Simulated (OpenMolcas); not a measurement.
# Pa⁴⁺ among point charges: CASSCF and CASPT2 levels and susceptibility

How does a field of 12 point charges split the states of Pa⁴⁺, and what χT follows?

Program: OpenMolcas 26.06. Level of theory: state-averaged CASSCF and CASPT2, spin-orbit coupling by RASSI with atomic mean-field integrals. These are calculated values, not measurements, unless marked.

### Step 1. What is computed

| Quantity | Value |
| --- | --- |
| Species | Pa⁴⁺ (protactinium, Z = 91, 87 electrons) |
| Basis | ANO-RCC-VDZP [8s7p5d3f1g], 84 functions |
| Scalar Hamiltonian | DKH2, point nucleus |
| Inactive shells | 1s 2s 2p 3s 3p 3d 4s 4p 4d 4f 5s 5p 5d 6s 6p |
| Active space | 1 electron in 7 orbitals (5f) |
| Some configurations of this space | 5f |
| Orbitals | optimised for the highest spin of each parity, averaged over all roots |

Outer shells as boxes (Hund's rule):

5f
```
5f [↑ ][  ][  ][  ][  ][  ][  ]
```

The ion sits among 12 point charges of -0.5 e arranged as a cuboctahedron (Oh), 2.93 Å from the ion.

Each step is its own input file, run in one work folder so that later steps find the files of earlier ones. Labels, J, g values, rates, χT and fits are worked out afterwards by a script from the matrices that RASSI stores. The input lists half of the charges; inversion (Group=XYZ) makes the rest.

### Step 2. Basis and integrals

The input, a.inp:

```
&GATEWAY
Coord
1

Pa 0.0 0.0 0.0
Basis=ANO-RCC-VDZP
Group=XYZ
NoMove
AngMom=0.0 0.0 0.0
AMFI
XField
6 Angstrom 0
2.071823 2.071823 0.000000 -0.500000
2.071823 -2.071823 0.000000 -0.500000
0.000000 2.071823 2.071823 -0.500000
0.000000 2.071823 -2.071823 -0.500000
2.071823 0.000000 2.071823 -0.500000
2.071823 0.000000 -2.071823 -0.500000
&SEWARD
```

The program printed:

```text
Basis set label: PA.ANO-RCC...8S7P5D3F1G.

      Electronic valence basis set:
      ------------------
      Associated Effective Charge  91.000000 au
      Associated Actual Charge     91.000000 au
      Nuclear Model: Point charge

      Shell  nPrim  nBasis  Cartesian Spherical Contaminant
         s      27       8        X
         p      24       7        X
         d      18       5                 X
         f      14       3                 X
         g       6       1                 X
                  Relativistic Douglas-Kroll-Hess integrals:
                    - DKH order of Hamiltonian: 2
                    - DKH order of Properties : 0
                  Atomic mean-field integrals
```

### Step 3. Reference wave functions, doublets of odd parity, 7 roots

The input, a.inp:

```
&RASSCF
FileOrb=start.orb
Symmetry=2
Spin=2
nActEl=1 0 0
Inactive=21 22
Ras2=0 7
CIRoot=7 7 1
SDav=7
CIMx=300
Iter=120 100
PrWF=0.3
OrbListing=Nothing
MaxOrb=0
>>> COPY $Project.JobIph JOB001
```

start.orb holds the contracted functions of the basis, ordered by shell, or the orbitals of the step before.

The program printed, shortened:

```text
[...]
      Number of active orbitals                  7
[...]
      Spin quantum number                      0.5
[...]
      Active orbitals                            0   7
[...]
      Number of CSFs                             7
      Number of root(s) required                 7
[...]
      Convergence after  8 iterations
[...]
      Natural orbitals and occupation numbers for root  1
      sym 2:   0.000000   0.000000   0.000000   1.000000  -0.000000   0.000000  -0.000000
      Natural orbitals and occupation numbers for root  2
      sym 2:   0.000000   0.000000  -0.000000   1.000000   0.000000   0.000000   0.000000
      Natural orbitals and occupation numbers for root  3
      sym 2:  -0.000000   0.000000   1.000000  -0.000000   0.000000  -0.000000   0.000000
::    RASSCF root number  1 Total energy: -27179.76097862
::    RASSCF root number  2 Total energy: -27179.76097862
::    RASSCF root number  3 Total energy: -27179.76097862
::    RASSCF root number  4 Total energy: -27179.76030208
::    RASSCF root number  5 Total energy: -27179.76030208
::    RASSCF root number  6 Total energy: -27179.76030208
::    RASSCF root number  7 Total energy: -27179.76029005
```

### Step 4. State interaction with spin-orbit coupling

The input, a.inp:

```
&RASSI
NrOfJobIphs=1 7
1 2 3 4 5 6 7
IphNames
JOB001
EJob
SpinOrbit
DIPRint=1.0
SOCoupling=1000.0
Subsets=2
Property=9
'ANGMOM' 1 'ANGMOM' 2 'ANGMOM' 3 'MLTPL  1' 1 'MLTPL  1' 2 'MLTPL  1' 3
'AMFI' 1 'AMFI' 2 'AMFI' 3
SOProperty=3
'ANGMOM' 1 'ANGMOM' 2 'ANGMOM' 3
```

The program printed:

```text
SPIN-FREE ENERGIES:
  (Shifted by EMIN (a.u.) =     -27179.7609786163)

 SF State       Relative EMIN(au)   Rel lowest level(eV)    D:o, cm**(-1)      L_eff

     1             0.0000000000        0.0000000000              0.0000         3.0
     2             0.0000000000        0.0000000000              0.0000         3.0
     3             0.0000000000        0.0000000000              0.0000         3.0
     4             0.0006765386        0.0184095543            148.4831         3.0
     5             0.0006765386        0.0184095543            148.4831         3.0
     6             0.0006765386        0.0184095543            148.4831         3.0
     7             0.0006885655        0.0187368230            151.1227         3.0
     Dipole printing threshold changed to   1.00000000E+00
Eigenvalues of complex Hamiltonian:
   -----------------------------------
  (Shifted by EMIN (a.u.) =     -27179.7609786163)

 SO State       Relative EMIN(au)   Rel lowest level(eV)    D:o, cm**(-1)     J-value

     1            -0.0164210714        0.0000000004              0.0000         2.2
     2            -0.0164210714        0.0000000004              0.0000         2.2
     3            -0.0164210714        0.0000000000              0.0000         1.7
     4            -0.0164210714        0.0000000000              0.0000         1.7
     5            -0.0159997243        0.0114654388             92.4750         2.0
     6            -0.0159997243        0.0114654388             92.4750         2.0
     7             0.0124813708        0.7864755177           6343.3528         2.8
     8             0.0124813708        0.7864755177           6343.3528         2.8
     9             0.0129431055        0.7990399607           6444.6919         2.9
    10             0.0129431055        0.7990399607           6444.6919         2.9
    11             0.0129431055        0.7990399603           6444.6919         2.6
    12             0.0129431055        0.7990399603           6444.6919         2.6
    13             0.0131924667        0.8058254248           6499.4204         2.8
    14             0.0131924667        0.8058254248           6499.4204         2.8
Weights of the five most important spin-orbit-free states for each spin-orbit state.

 SO State  Total energy (au)           Spin-free states, spin, and weights
 -------------------------------------------------------------------------------------------------------
    1        -0.016421       2 0.5  0.3225    3 0.5  0.3123    4 0.5  0.1996    5 0.5  0.0786    6 0.5  0.0685
    2        -0.016421       2 0.5  0.3211    3 0.5  0.3128    4 0.5  0.1991    5 0.5  0.0797    6 0.5  0.0679
    3        -0.016421       1 0.5  0.4164    6 0.5  0.1630    5 0.5  0.1515    3 0.5  0.1227    2 0.5  0.1142
    4        -0.016421       1 0.5  0.4168    6 0.5  0.1629    5 0.5  0.1525    3 0.5  0.1233    2 0.5  0.1133
    5        -0.016000       7 0.5  0.4283    6 0.5  0.1906    5 0.5  0.1906    4 0.5  0.1906    3 0.5  0.0000
    6        -0.016000       7 0.5  0.4283    6 0.5  0.1906    5 0.5  0.1906    4 0.5  0.1906    3 0.5  0.0000
    7         0.012481       1 0.5  0.3333    2 0.5  0.3333    3 0.5  0.3333    5 0.5  0.0000    7 0.5  0.0000
    8         0.012481       1 0.5  0.3333    2 0.5  0.3333    3 0.5  0.3333    5 0.5  0.0000    7 0.5  0.0000
    9         0.012943       6 0.5  0.3082    5 0.5  0.2820    1 0.5  0.2199    3 0.5  0.0654    4 0.5  0.0631
   10         0.012943       6 0.5  0.3087    5 0.5  0.2855    1 0.5  0.2210    3 0.5  0.0646    2 0.5  0.0611
   11         0.012943       4 0.5  0.3734    2 0.5  0.1693    3 0.5  0.1675    5 0.5  0.1524    6 0.5  0.1275
   12         0.012943       4 0.5  0.3755    2 0.5  0.1705    3 0.5  0.1648    5 0.5  0.1511    6 0.5  0.1266
```

These steps: 2.9 s of run time, 1 thread, shared host.

States without spin-orbit coupling:

```csv
state,degeneracy,E (cm-1),free-ion L (%)
2T1,3,0,F (100)
2T2,3,148,F (100)
2A2,1,151,F (100)
```

With spin-orbit coupling:

```csv
E (cm-1),Degeneracy,Label,2S+1,J,abs mJ (%),g
0.0,4,Γ8,2,2.50,1/2 (50),
92.5,2,Γ7,2,2.50,3/2 (83),1.43 1.43 1.43
6343,2,Γ6,2,3.50,1/2 (58),2.67 2.67 2.67
6445,4,Γ8,2,3.50,3/2 (37),
6499,2,Γ7,2,3.50,5/2 (75),3.43 3.43 3.43
```

Principal g values are given for doublets only; a zero marks a field direction without first-order Zeeman splitting.

Powder χT (cm³ K/mol): 0.50 at 2 K, 0.52 at 5 K, 0.54 at 10 K, 0.59 at 20 K, 0.69 at 50 K, 0.76 at 100 K, 0.78 at 150 K, 0.79 at 200 K, 0.80 at 250 K, 0.80 at 300 K.

Stevens parameters of the J = 5/2 multiplet, 92 cm⁻¹ wide (cm⁻¹): B40 = -2.569e-01, B44 = -1.284e+00.

Orbitals of the lowest block (energies include the constant potential of the surroundings):

```csv
shell,space,energy (hartree),mean occupation,⟨r²⟩ (bohr²)
1s,inactive,-4149.8386,2.000,0.000241
2s,inactive,-780.4468,2.000,0.00396
2p,inactive,-657.1460,6.000,0.00350
3s,inactive,-199.6839,2.000,0.0258
3p,inactive,-164.6764,6.000,0.0273
3d,inactive,-131.1365,10.000,0.0230
4s,inactive,-52.4080,2.000,0.120
4p,inactive,-40.7113,6.000,0.138
4d,inactive,-27.8751,10.000,0.152
4f,inactive,-14.4188,14.000,0.153
5s,inactive,-12.2990,2.000,0.527
5p,inactive,-8.5777,6.000,0.658
5d,inactive,-4.2183,10.000,0.928
5f,RAS2,,1.000,2.24
6s,inactive,-2.2676,2.000,2.54
6p,inactive,-1.2171,6.000,3.49
```

### Step 5. CASPT2: IPEA 0.25, imaginary shift 0.1 (closed shells correlated: 6s 6p)

The input, a.inp:

```
>>> COPY JOB001 $Project.JobIph
&CASPT2
Multistate=7 1 2 3 4 5 6 7
NoMult
Frozen=20 19
IPEA=0.25
Imaginary=0.1
MaxIter=60
WThr=0.0 0.3 0.05
PrWF=0.5
NoMix
```

The program printed:

```text
Orbital specifications:
      -----------------------

      Symmetry species                           1   2
                                                ag  au
      Frozen orbitals                           20  19
      Inactive orbitals                          1   3
      Active orbitals                            0   7
      Secondary orbitals                        21  13
      Deleted orbitals                           0   0
      Number of basis functions                 42  42
Type of calculation                        SS-CASPT2
      Fock operator                              state-specific
      IPEA shift                                 0.25
      Real shift                                 0.00
      Imaginary shift                            0.10
      The input orbitals will be transformed to quasi-canonical
Reference energy:      -27179.7609786163
      E2 (Non-variational):      -0.1529764171
      Shift correction:          -0.0001629456
      E2 (Variational):          -0.1531393627
      Total energy:          -27179.9141179790
      Residual norm:              0.0000001103
      Reference weight:           0.95456
      Contributions to the CASPT2 correlation energy
      Active & Virtual Only:         -0.0000000000
      One Inactive Excited:          -0.0332666179
      Two Inactive Excited:          -0.1197097992
Reference energy:      -27179.7609786163
      E2 (Non-variational):      -0.1529859108
      Shift correction:          -0.0001632298
      E2 (Variational):          -0.1531491405
      Total energy:          -27179.9141277568
      Residual norm:              0.0000001110
      Reference weight:           0.95454
      Contributions to the CASPT2 correlation energy
      Active & Virtual Only:         -0.0000000000
      One Inactive Excited:          -0.0332816320
      Two Inactive Excited:          -0.1197042788
::    CASPT2 Root  1     Total energy: -27179.91411798
::    CASPT2 Root  2     Total energy: -27179.91412776
::    CASPT2 Root  3     Total energy: -27179.91411971
::    CASPT2 Root  4     Total energy: -27179.91322905
::    CASPT2 Root  5     Total energy: -27179.91325238
::    CASPT2 Root  6     Total energy: -27179.91322218
::    CASPT2 Root  7     Total energy: -27179.91197420
```

Time for this run: 2.2 s (1 thread, shared host).

SS-CASPT2: lowest energy less the reference's lowest, -0.1531 hartree; reference weights 0.955 to 0.956.

States without spin-orbit coupling:

```csv
state,degeneracy,E (cm-1),free-ion L (%)
2T1,3,0,F (100)
2T2,3,195,F (100)
2A2,1,471,F (100)
```

With spin-orbit coupling:

| E (cm-1) | Degeneracy | Label | 2S+1 | J | abs mJ (%) | g |
| --- | --- | --- | --- | --- | --- | --- |
| 0 | 4 | Γ8 | 2 | 2.50 | 1/2 (50) |  |
| 240 | 2 | Γ7 | 2 | 2.50 | 3/2 (83) | 1.45 1.45 1.45 |
| 6330 | 2 | Γ6 | 2 | 3.50 | 1/2 (58) | 2.67 2.67 2.67 |
| 6460 | 4 | Γ8 | 2 | 3.50 | 3/2 (37) |  |
| 6690 | 2 | Γ7 | 2 | 3.50 | 5/2 (75) | 3.46 3.46 3.46 |

Powder χT (cm³ K/mol): 0.50 at 2 K, 0.50 at 5 K, 0.51 at 10 K, 0.53 at 20 K, 0.58 at 50 K, 0.66 at 100 K, 0.71 at 150 K, 0.74 at 200 K, 0.76 at 250 K, 0.77 at 300 K.

### Step 6. The methods side by side

A. CASSCF
B. SS-CASPT2, IPEA 0.25, imaginary shift 0.1 (closed shells correlated: 6s 6p)

```csv
method,ground state,first state of that spin (cm-1),first gap with spin-orbit (cm-1),χT at 300 K
A,2T1,2T2 148.5,92.5,0.80
B,2T1,2T2 194.7,237.3,0.77
```

### Step 7. Results

```
                                            quantity                                                                        value
                                              method  SS-CASPT2, IPEA 0.25, imaginary shift 0.1 (closed shells correlated: 6s 6p)
                              spin-free ground state                                              2T1, 3-fold in its orbital part
first state of the same spin within the active space                                                              2T2 at 195 cm⁻¹
                                        lowest level                                                                    4-fold Γ8
                                          next level                                                                   237.3 cm⁻¹
                                         χT at 300 K                                                               0.77 cm³ K/mol
                           effective moment at 300 K                                                                      2.49 μB
```

Cost by method:

```csv
method,time of its own steps,time with the reference
A. CASSCF,2.9 s,2.9 s
"B. SS-CASPT2, IPEA 0.25, imaginary shift 0.1, +6s 6p",2.2 s,5.1 s
```

Times are of one thread on a shared host.

The spin-free ground state (2T1) comes to 100 % from free-ion F terms and keeps the highest spin of the shell. Point charges carry no covalency, so the field is a model and not that of real ligands.

Cost: of two timed runs behind this, the shorter took 2.2 s of wall time and the longer 2.9 s, on one thread (processor not recorded).
